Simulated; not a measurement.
**CHGeO (doublet): correlated methods under varied settings at a displaced geometry (v1)**

Aim: run CHGeO (doublet) at one geometry under a spread of methods and options, and see what each costs and gives.

Computed with an electronic-structure code, Gaussian basis. Level: the settings change from run to run.

22 further runs of the same task are left out: 8 that didn't finish, 14 set aside as unsound or not needed. Runs told in other sessions of the task aren't counted.

### 1 The geometry

The geometry is a PBE0/def2-TZVP stationary point (not a proven minimum) with its atoms shifted at random (size 0.040 Å). No spin-orbit coupling is included. The filled d shell of Ge may be among the frozen orbitals whatever the setting's name suggests.

4 atoms, charge 0, spin multiplicity 2.

Atoms are counted from 1 here; the program's logs count them from 0.

Bond lengths: C1–O2 1.137 Å, Ge3–H4 1.546 Å.

### 2 HF (ROHF)/STO-3G

Input file in.yaml:

```yaml
crystal:
  periodic: [false, false, false]
  atoms:
    - {symbol: C, position_ang: [-0.032995, -0.040464, 2.953700]}
    - {symbol: O, position_ang: [-0.033828, -0.009548, 1.817544]}
    - {symbol: Ge, position_ang: [0.014136, -0.012112, -0.880279]}
    - {symbol: H, position_ang: [-0.088641, 1.506572, -0.607353]}
basis:
  gaussian: {orbitals: STO-3G, fitting: {mean_field: def2-universal-jkfit}}
magnetization: {spin_polarized: false, initial_magnetization: 1}
hamiltonian: {xc: hf, pseudopotentials: {relativity: none}}
output: {forces: true, orbitals: {seedname: orbitals}}
```

On the command line:

```
dft run in.yaml --threads 1 --pin off --events-out ev --progress --plain --max-ram 2393MiB
```

Standard output:

```text
Functional definition: HF
  name "HF"
  cite "Fock, Z. Phys. 61, 126 (1930) doi:10.1007/BF01340294"
  parent pbe
  exchange = exact_x
  correlation = 0
436 factors; integrals over basis functions are off by at most 1.6e-2 eV
mean field evaluation 1: about -58869.8593 eV, gradient 1.5e1 eV
mean field evaluation 2: about -58870.2427 eV, gradient 1.3e1 eV
mean field evaluation 4: about -58870.6029 eV, gradient 1.8e-1 eV
mean field evaluation 8: about -58870.3502 eV, gradient 1.0e0 eV
mean field evaluation 16: about -58870.1037 eV, gradient 3.2e-1 eV
mean field evaluation 32: about -58870.2181 eV, gradient 5.7e-1 eV
mean field -58870.60315609 eV, -2163.4547620584 hartree, gradient 7.7e-6 eV, S^2 0.750000; 2 other end points of the search recorded, 0 dependent functions left out
the calculation of the forces begins
reference -58870.60315609 eV, -2163.4547620584 hartree; 24, 23 occupied and 5, 6 virtual orbitals, 436 factors
Total energy: -58870.60315609 eV, -2163.4547620584 hartree
Atom 0 at    -0.032995    -0.040464     2.953700 Å, force     0.000036    -0.048438     1.671670 eV/Å
Atom 1 at    -0.033828    -0.009548     1.817544 Å, force     0.004883     0.040000    -1.885441 eV/Å
Atom 2 at     0.014136    -0.012112    -0.880279 Å, force    -0.105026     1.484227     0.495825 eV/Å
Atom 3 at    -0.088641     1.506572    -0.607353 Å, force     0.100106    -1.475789    -0.282053 eV/Å
Dipole moment:    -0.006941     0.067583     0.133718 e Å
```

It took 0.69 s on 1 thread of Arm Neoverse N1, shared host.

### 3 CCSD(T) on ROHF/cc-pVDZ

Input file in.yaml:

```yaml
crystal:
  periodic: [false, false, false]
  atoms:
    - {symbol: C, position_ang: [-0.032995, -0.040464, 2.953700]}
    - {symbol: O, position_ang: [-0.033828, -0.009548, 1.817544]}
    - {symbol: Ge, position_ang: [0.014136, -0.012112, -0.880279]}
    - {symbol: H, position_ang: [-0.088641, 1.506572, -0.607353]}
basis:
  gaussian: {orbitals: cc-pVDZ}
magnetization: {spin_polarized: false, initial_magnetization: 1}
correlation: {method: ccsd_t, electrons: outside_noble_gas}
scf: {lower_state_search: off}
output: {forces: true}
```

Launched as before.

Standard output:

```text
Functional definition: HF
  name "HF"
  cite "Fock, Z. Phys. 61, 126 (1930) doi:10.1007/BF01340294"
  parent pbe
  exchange = exact_x
  correlation = 0
these checks for a lower state are left out or cut short: starts, cluster_reference, orbital_swaps, neighbouring_geometries, increment
635 factors; integrals over basis functions are off by at most 1.2e-3 eV
mean field evaluation 1: about -59553.7696 eV, gradient 2.2e1 eV
mean field evaluation 2: about -59553.8355 eV, gradient 2.2e1 eV
mean field evaluation 4: about -59555.0587 eV, gradient 2.5e0 eV
mean field evaluation 8: about -59555.0821 eV, gradient 6.0e-2 eV
mean field -59555.08212509 eV, -2188.6089002124 hartree, gradient 7.0e-6 eV, S^2 0.750000; 0 other end points of the search recorded, 0 dependent functions left out
16 core orbitals not correlated: weight in the atoms' cores, before any rotation towards them, 1.000 or more for the frozen orbitals, at most 0.000 for the correlated occupied ones
reference -59555.08212509 eV, -2188.6089002124 hartree; 8, 7 occupied and 36, 37 virtual orbitals, 635 factors
second order -9.58857004 eV of doubles, -0.05530641 eV of singles
cycle   1  -9.84650164 eV  change   -2.0e-1 eV  update   1.1e-1
cycle   2  -10.27476344 eV  change   -4.3e-1 eV  update   3.7e-2
cycle   3  -10.40412251 eV  change   -1.3e-1 eV  update   1.9e-2
cycle   4  -10.39957519 eV  change    4.5e-3 eV  update   4.0e-3
cycle   5  -10.40134987 eV  change   -1.8e-3 eV  update   1.4e-3
cycle   6  -10.40107517 eV  change    2.7e-4 eV  update   4.6e-4
cycle   7  -10.40102549 eV  change    5.0e-5 eV  update   2.1e-4
cycle   8  -10.40106078 eV  change   -3.5e-5 eV  update   1.2e-4
cycle   9  -10.40106674 eV  change   -6.0e-6 eV  update   5.6e-5
cycle  10  -10.40105498 eV  change    1.2e-5 eV  update   3.3e-5
cycle  11  -10.40106672 eV  change   -1.2e-5 eV  update   2.2e-5
cycle  12  -10.40105933 eV  change    7.4e-6 eV  update   1.4e-5
cycle  13  -10.40106828 eV  change   -9.0e-6 eV  update   9.2e-6
cycle  14  -10.40107071 eV  change   -2.4e-6 eV  update   6.0e-6
cycle  15  -10.40106678 eV  change    3.9e-6 eV  update   4.4e-6
cycle  16  -10.40106857 eV  change   -1.8e-6 eV  update   3.6e-6
cycle  17  -10.40106763 eV  change    9.5e-7 eV  update   2.9e-6
cycle  18  -10.40106754 eV  change    8.9e-8 eV  update   2.0e-6
cycle  19  -10.40106845 eV  change   -9.2e-7 eV  update   1.0e-6
cycle  20  -10.40106817 eV  change    2.8e-7 eV  update   4.9e-7
cycle  21  -10.40106794 eV  change    2.3e-7 eV  update   2.2e-7
perturbative correction -0.34682738 eV, -0.0127456711 hartree
the calculation of the forces begins
Total energy: -59565.83002041 eV, -2189.0038780803 hartree
Atom 0 at    -0.032995    -0.040464     2.953700 Å, force    -0.000583    -0.034602     1.225524 eV/Å
Atom 1 at    -0.033828    -0.009548     1.817544 Å, force    -0.000980     0.041390    -1.124555 eV/Å
Atom 2 at     0.014136    -0.012112    -0.880279 Å, force     0.062267    -0.900177    -0.272470 eV/Å
Atom 3 at    -0.088641     1.506572    -0.607353 Å, force    -0.060703     0.893389     0.171501 eV/Å
Dipole moment:    -0.003348     0.013927     0.133874 e Å
Checks for a lower state left out: starts, cluster_reference, orbital_swaps, neighbouring_geometries, increment
```

Wall time 17 s (1 thread of Arm Neoverse N1, shared host).

From the report: correlation -10.7479 eV; T1 0.020; largest double amplitude 0.07.

### 4 BCCD(T) on UHF/cc-pVDZ

in.yaml, as its differences from that of step 3:

```diff
@@ -9,5 +9,4 @@
   gaussian: {orbitals: cc-pVDZ}
-magnetization: {spin_polarized: false, initial_magnetization: 1}
-correlation: {method: ccsd_t, electrons: outside_noble_gas}
+magnetization: {spin_polarized: true, initial_magnetization: 1}
+correlation: {method: bccd_t, electrons: outside_noble_gas}
 scf: {lower_state_search: off}
-output: {forces: true}
```

Same command.

Standard output:

```text
Functional definition: HF
  name "HF"
  cite "Fock, Z. Phys. 61, 126 (1930) doi:10.1007/BF01340294"
  parent pbe
  exchange = exact_x
  correlation = 0
these checks for a lower state are left out or cut short: stability, starts, cluster_reference, orbital_swaps, neighbouring_geometries, increment
635 factors; integrals over basis functions are off by at most 1.2e-3 eV
mean field evaluation 1: about -59553.7625 eV, gradient 1.6e1 eV
mean field evaluation 2: about -59553.8287 eV, gradient 1.6e1 eV
mean field evaluation 4: about -59555.1370 eV, gradient 2.0e0 eV
mean field evaluation 8: about -59555.1777 eV, gradient 1.8e-1 eV
mean field -59555.17921441 eV, -2188.6124681792 hartree, gradient 5.9e-6 eV, S^2 0.763935; 0 other end points of the search recorded, 0 dependent functions left out
16 core orbitals not correlated: weight in the atoms' cores, before any rotation towards them, 1.000 or more for the frozen orbitals, at most 0.000 for the correlated occupied ones
reference -59555.17921441 eV, -2188.6124681792 hartree; 8, 7 occupied and 36, 37 virtual orbitals, 635 factors
second order -9.54195147 eV of doubles, -0.00000000 eV of singles
cycle   1  -9.72073264 eV  change   -1.8e-1 eV  update   1.1e-1
cycle   2  -10.12700596 eV  change   -4.1e-1 eV  update   4.6e-2
cycle   3  -10.27375349 eV  change   -1.5e-1 eV  update   2.5e-2
cycle   4  -10.27284020 eV  change    9.1e-4 eV  update   6.9e-3
cycle   5  -10.27065111 eV  change    2.2e-3 eV  update   2.9e-3
cycle   6  -10.27134649 eV  change   -7.0e-4 eV  update   1.6e-3
cycle   7  -10.27086788 eV  change    4.8e-4 eV  update   1.0e-3
cycle   8  -10.27098779 eV  change   -1.2e-4 eV  update   5.0e-4
cycle   9  -10.27115373 eV  change   -1.7e-4 eV  update   2.0e-4
cycle  10  -10.27108232 eV  change    7.1e-5 eV  update   8.3e-5
cycle  11  -10.27112172 eV  change   -3.9e-5 eV  update   3.6e-5
cycle  12  -10.27111236 eV  change    9.4e-6 eV  update   1.8e-5
perturbative correction -0.38596820 eV, -0.0141840699 hartree
Total energy: -59565.83629498 eV, -2189.0041086664 hartree
Checks for a lower state left out: stability, starts, cluster_reference, orbital_swaps, neighbouring_geometries, increment
```

Wall time 4.8 s (1 thread of Arm Neoverse N1, shared host).

From the report: ⟨S²⟩ of the determinant 0.764 (pure doublet: 0.75); correlation -10.6571 eV; largest double amplitude 0.07.

### 5 BCCD(T) on ROHF/cc-pVDZ

in.yaml, as its differences from that of step 4:

```diff
@@ -9,4 +9,3 @@
   gaussian: {orbitals: cc-pVDZ}
-magnetization: {spin_polarized: true, initial_magnetization: 1}
-correlation: {method: bccd_t, electrons: outside_noble_gas}
-scf: {lower_state_search: off}
+magnetization: {spin_polarized: false, initial_magnetization: 1}
+correlation: {method: bccd_t, electrons: outside_noble_gas, diis_vectors: 12}
```

The command is unchanged.

Standard output:

```text
Functional definition: HF
  name "HF"
  cite "Fock, Z. Phys. 61, 126 (1930) doi:10.1007/BF01340294"
  parent pbe
  exchange = exact_x
  correlation = 0
635 factors; integrals over basis functions are off by at most 1.2e-3 eV
mean field evaluation 1: about -59553.7696 eV, gradient 2.2e1 eV
mean field evaluation 2: about -59553.8355 eV, gradient 2.2e1 eV
mean field evaluation 4: about -59555.0587 eV, gradient 2.5e0 eV
mean field evaluation 8: about -59555.0821 eV, gradient 6.0e-2 eV
mean field evaluation 16: about -59554.9906 eV, gradient 3.0e-1 eV
mean field evaluation 32: about -59554.6146 eV, gradient 8.0e-1 eV
mean field evaluation 64: about -59554.4800 eV, gradient 2.2e-2 eV
mean field -59555.08212509 eV, -2188.6089002124 hartree, gradient 7.0e-6 eV, S^2 0.750000; 5 other end points of the search recorded, 0 dependent functions left out
mean field evaluation 96: about -59555.1345 eV, gradient 5.3e-1 eV
determinant -59555.08212509 eV, -2188.6089002124 hartree, with singles and doubles -59565.48347495 eV, -2188.9911427697 hartree
determinant -59554.48000151 eV, -2188.5867725789 hartree, with singles and doubles -59564.92096674 eV, -2188.9704709742 hartree
16 core orbitals not correlated: weight in the atoms' cores, before any rotation towards them, 1.000 or more for the frozen orbitals, at most 0.000 for the correlated occupied ones
reference -59555.08212509 eV, -2188.6089002124 hartree; 8, 7 occupied and 36, 37 virtual orbitals, 635 factors
second order -9.58857004 eV of doubles, -0.05530641 eV of singles
cycle   1  -10.36098007 eV  change    4.0e-2 eV  update   1.8e-2
cycle   2  -10.36311506 eV  change   -2.1e-3 eV  update   8.1e-3
cycle   3  -10.36679325 eV  change   -3.7e-3 eV  update   1.5e-3
cycle   4  -10.36491263 eV  change    1.9e-3 eV  update   3.6e-4
cycle   5  -10.36520606 eV  change   -2.9e-4 eV  update   1.7e-4
cycle   6  -10.36521449 eV  change   -8.4e-6 eV  update   7.6e-5
cycle   7  -10.36521179 eV  change    2.7e-6 eV  update   3.7e-5
cycle   8  -10.36520624 eV  change    5.6e-6 eV  update   1.6e-5
perturbative correction -0.38600490 eV, -0.0141854185 hartree
Total energy: -59565.83333623 eV, -2189.0039999345 hartree
```

Wall time 11 s (1 thread of Arm Neoverse N1, shared host).

From the report: correlation -10.7512 eV; largest double amplitude 0.07.

### 6 CCSD(T)/def2-SVP

Input file in.yaml:

```yaml
crystal:
  periodic: [false, false, false]
  atoms:
    - {symbol: C, position_ang: [-0.032995, -0.040464, 2.953700]}
    - {symbol: O, position_ang: [-0.033828, -0.009548, 1.817544]}
    - {symbol: Ge, position_ang: [0.014136, -0.012112, -0.880279]}
    - {symbol: H, position_ang: [-0.088641, 1.506572, -0.607353]}
basis:
  gaussian: {orbitals: def2-SVP}
magnetization: {spin_polarized: true, initial_magnetization: 1}
hamiltonian: {xc: {name: r2SCAN}}
correlation: {method: ccsd_t, electrons: outside_noble_gas}
scf: {omitted_lower_state_checks: [cluster_reference]}
output: {forces: true}
```

Launched as before.

Standard output:

```text
Functional definition: r2SCAN
  name "r2SCAN"
  cite "Furness, Kaplan, Ning, Perdew & Sun, J. Phys. Chem. Lett. 11, 8208 (2020) doi:10.1021/acs.jpclett.0c02405"
  cite "Furness, Kaplan, Ning, Perdew & Sun, J. Phys. Chem. Lett. 11, 9248 (2020) doi:10.1021/acs.jpclett.0c03077"
  parent r2scan
  parameter k0 = 0.174
  parameter k1 = 0.065
  parameter a1 = 4.9479
  exchange = r2scan_x(k0 = k0, k1 = k1, a1 = a1)
  correlation = r2scan_c
these checks for a lower state are left out or cut short: cluster_reference
642 factors; integrals over basis functions are off by at most 1.5e-3 eV
mean field evaluation 1: about -59602.8129 eV, gradient 2.0e1 eV
mean field evaluation 2: about -59602.8187 eV, gradient 2.0e1 eV
mean field evaluation 4: about -59603.8734 eV, gradient 1.1e1 eV
mean field evaluation 8: about -59604.3956 eV, gradient 8.7e-2 eV
mean field evaluation 16: about -59604.3957 eV, gradient 4.8e-4 eV
mean field evaluation 32: about -59602.9004 eV, gradient 5.8e0 eV
mean field -59604.39565826 eV, -2190.4211391305 hartree, gradient 2.7e-6 eV, S^2 0.755559; 6 other end points of the search recorded, 0 dependent functions left out
16 core orbitals not correlated: weight in the atoms' cores, before any rotation towards them, 0.999 or more for the frozen orbitals, at most 0.000 for the correlated occupied ones
reference -59545.32457052 eV, -2188.2503166958 hartree; 8, 7 occupied and 41, 42 virtual orbitals, 642 factors
second order -10.12210770 eV of doubles, -0.37133555 eV of singles
cycle   1  -10.10854383 eV  change    3.7e-1 eV  update   1.2e-1
cycle   2  -10.57294236 eV  change   -4.6e-1 eV  update   4.8e-2
cycle   3  -10.71231910 eV  change   -1.4e-1 eV  update   1.7e-2
cycle   4  -10.71225935 eV  change    6.0e-5 eV  update   4.8e-3
cycle   5  -10.71395640 eV  change   -1.7e-3 eV  update   1.9e-3
cycle   6  -10.71369327 eV  change    2.6e-4 eV  update   8.6e-4
cycle   7  -10.71352928 eV  change    1.6e-4 eV  update   5.2e-4
cycle   8  -10.71379603 eV  change   -2.7e-4 eV  update   3.4e-4
cycle   9  -10.71375041 eV  change    4.6e-5 eV  update   1.8e-4
cycle  10  -10.71371326 eV  change    3.7e-5 eV  update   8.2e-5
cycle  11  -10.71375241 eV  change   -3.9e-5 eV  update   4.2e-5
cycle  12  -10.71373420 eV  change    1.8e-5 eV  update   2.6e-5
cycle  13  -10.71374232 eV  change   -8.1e-6 eV  update   2.1e-5
cycle  14  -10.71375692 eV  change   -1.5e-5 eV  update   1.8e-5
cycle  15  -10.71374129 eV  change    1.6e-5 eV  update   1.4e-5
cycle  16  -10.71375051 eV  change   -9.2e-6 eV  update   8.1e-6
cycle  17  -10.71374727 eV  change    3.2e-6 eV  update   3.6e-6
cycle  18  -10.71374460 eV  change    2.7e-6 eV  update   1.5e-6
cycle  19  -10.71374540 eV  change   -8.0e-7 eV  update   6.7e-7
cycle  20  -10.71374554 eV  change   -1.5e-7 eV  update   3.5e-7
cycle  21  -10.71374537 eV  change    1.8e-7 eV  update   2.2e-7
perturbative correction -0.40546238 eV, -0.0149004678 hartree
the calculation of the forces begins
Total energy: -59556.44377827 eV, -2188.6589400438 hartree
Atom 0 at    -0.032995    -0.040464     2.953700 Å, force    -0.001102    -0.015375     0.512050 eV/Å
Atom 1 at    -0.033828    -0.009548     1.817544 Å, force    -0.000812     0.024444    -0.399412 eV/Å
Atom 2 at     0.014136    -0.012112    -0.880279 Å, force     0.057895    -0.831626    -0.275304 eV/Å
Atom 3 at    -0.088641     1.506572    -0.607353 Å, force    -0.055981     0.822556     0.162666 eV/Å
Dipole moment:    -0.004516     0.030931     0.135129 e Å
Checks for a lower state left out: cluster_reference
```

Wall time 43 s (1 thread of Arm Neoverse N1, shared host); peak memory 0.26 GiB.

From the report: ⟨S²⟩ of the determinant 0.756 (pure doublet: 0.75); correlation -11.1192 eV; T1 0.018; largest double amplitude 0.07. The orbitals are Kohn-Sham ones, so correlation energy and T1 don't compare with those on Hartree-Fock orbitals.

### 7 BCCD(T)/cc-pVDZ

Input file in.yaml:

```yaml
crystal:
  periodic: [false, false, false]
  atoms:
    - {symbol: C, position_ang: [-0.032995, -0.040464, 2.953700]}
    - {symbol: O, position_ang: [-0.033828, -0.009548, 1.817544]}
    - {symbol: Ge, position_ang: [0.014136, -0.012112, -0.880279]}
    - {symbol: H, position_ang: [-0.088641, 1.506572, -0.607353]}
basis:
  gaussian: {orbitals: cc-pVDZ}
magnetization: {spin_polarized: false, initial_magnetization: 1}
hamiltonian: {xc: {name: PBE0}}
correlation: {method: bccd_t, electrons: outside_noble_gas}
output: {forces: true}
```

Same command.

Standard output:

```text
Functional definition: PBE0
  name "PBE0"
  cite "Adamo & Barone, J. Chem. Phys. 110, 6158 (1999) doi:10.1063/1.478522"
  cite "Perdew, Burke & Ernzerhof, Phys. Rev. Lett. 77, 3865 (1996) doi:10.1103/PhysRevLett.77.3865"
  parent pbe
  parameter a = 0.25
  parameter kappa = 0.804
  parameter beta = 0.06672455060314922
  exchange = (1 - a)*pbe_x(kappa = kappa, mu = beta*pi^2/3) + a*exact_x
  correlation = pbe_c(beta = beta)
635 factors; integrals over basis functions are off by at most 1.2e-3 eV
mean field evaluation 1: about -59603.4098 eV, gradient 2.5e1 eV
mean field evaluation 2: about -59603.4508 eV, gradient 2.5e1 eV
mean field evaluation 4: about -59604.4933 eV, gradient 7.0e0 eV
mean field evaluation 8: about -59604.6064 eV, gradient 1.3e-1 eV
mean field evaluation 16: about -59604.6064 eV, gradient 7.7e-5 eV
mean field evaluation 32: about -59604.6059 eV, gradient 2.5e-1 eV
mean field -59604.60640043 eV, -2190.4288837627 hartree, gradient 5.8e-6 eV, S^2 0.750000; 2 other end points of the search recorded, 0 dependent functions left out
mean field evaluation 64: about -59555.1759 eV, gradient 1.9e-1 eV
16 core orbitals not correlated: weight in the atoms' cores, before any rotation towards them, 0.999 or more for the frozen orbitals, at most 0.000 for the correlated occupied ones
reference -59554.60157817 eV, -2188.5912404390 hartree; 8, 7 occupied and 36, 37 virtual orbitals, 635 factors
second order -10.05131029 eV of doubles, -0.32895272 eV of singles
cycle   1  -10.09303205 eV  change    2.7e-1 eV  update   1.2e-1
cycle   2  -10.52578111 eV  change   -4.3e-1 eV  update   5.8e-2
cycle   3  -10.67959943 eV  change   -1.5e-1 eV  update   2.0e-2
cycle   4  -10.69366029 eV  change   -1.4e-2 eV  update   6.3e-3
cycle   5  -10.69414043 eV  change   -4.8e-4 eV  update   2.1e-3
cycle   6  -10.69392267 eV  change    2.2e-4 eV  update   6.1e-4
cycle   7  -10.69370939 eV  change    2.1e-4 eV  update   2.8e-4
cycle   8  -10.69371863 eV  change   -9.2e-6 eV  update   1.2e-4
cycle   9  -10.69374504 eV  change   -2.6e-5 eV  update   6.7e-5
cycle  10  -10.69372354 eV  change    2.2e-5 eV  update   3.9e-5
cycle  11  -10.69373480 eV  change   -1.1e-5 eV  update   2.8e-5
cycle  12  -10.69374081 eV  change   -6.0e-6 eV  update   2.2e-5
cycle  13  -10.69373934 eV  change    1.5e-6 eV  update   1.8e-5
cycle  14  -10.69375461 eV  change   -1.5e-5 eV  update   1.3e-5
cycle  15  -10.69374024 eV  change    1.4e-5 eV  update   9.1e-6
cycle  16  -10.69374088 eV  change   -6.4e-7 eV  update   6.7e-6
cycle  17  -10.69374206 eV  change   -1.2e-6 eV  update   5.0e-6
cycle  18  -10.69373914 eV  change    2.9e-6 eV  update   3.2e-6
cycle  19  -10.69374149 eV  change   -2.3e-6 eV  update   1.6e-6
cycle  20  -10.69374176 eV  change   -2.6e-7 eV  update   7.5e-7
cycle  21  -10.69374139 eV  change    3.6e-7 eV  update   3.5e-7
cycle  22  -10.69374146 eV  change   -6.8e-8 eV  update   1.8e-7
perturbative correction -0.38603847 eV, -0.0141866522 hartree
the calculation of the forces begins
Total energy: -59565.68135811 eV, -2188.9984148414 hartree
Atom 0 at    -0.032995    -0.040464     2.953700 Å, force    -0.000565    -0.035527     1.253206 eV/Å
Atom 1 at    -0.033828    -0.009548     1.817544 Å, force    -0.000978     0.042302    -1.152999 eV/Å
Atom 2 at     0.014136    -0.012112    -0.880279 Å, force     0.062970    -0.910858    -0.273480 eV/Å
Atom 3 at    -0.088641     1.506572    -0.607353 Å, force    -0.061426     0.904083     0.173273 eV/Å
Dipole moment:    -0.003386     0.014714     0.133559 e Å
```

It took 33 s on 1 thread of Arm Neoverse N1, shared host; peak memory 0.28 GiB.

From the report: correlation -11.0798 eV; largest double amplitude 0.07.

(Continued in part 2 of 2.)
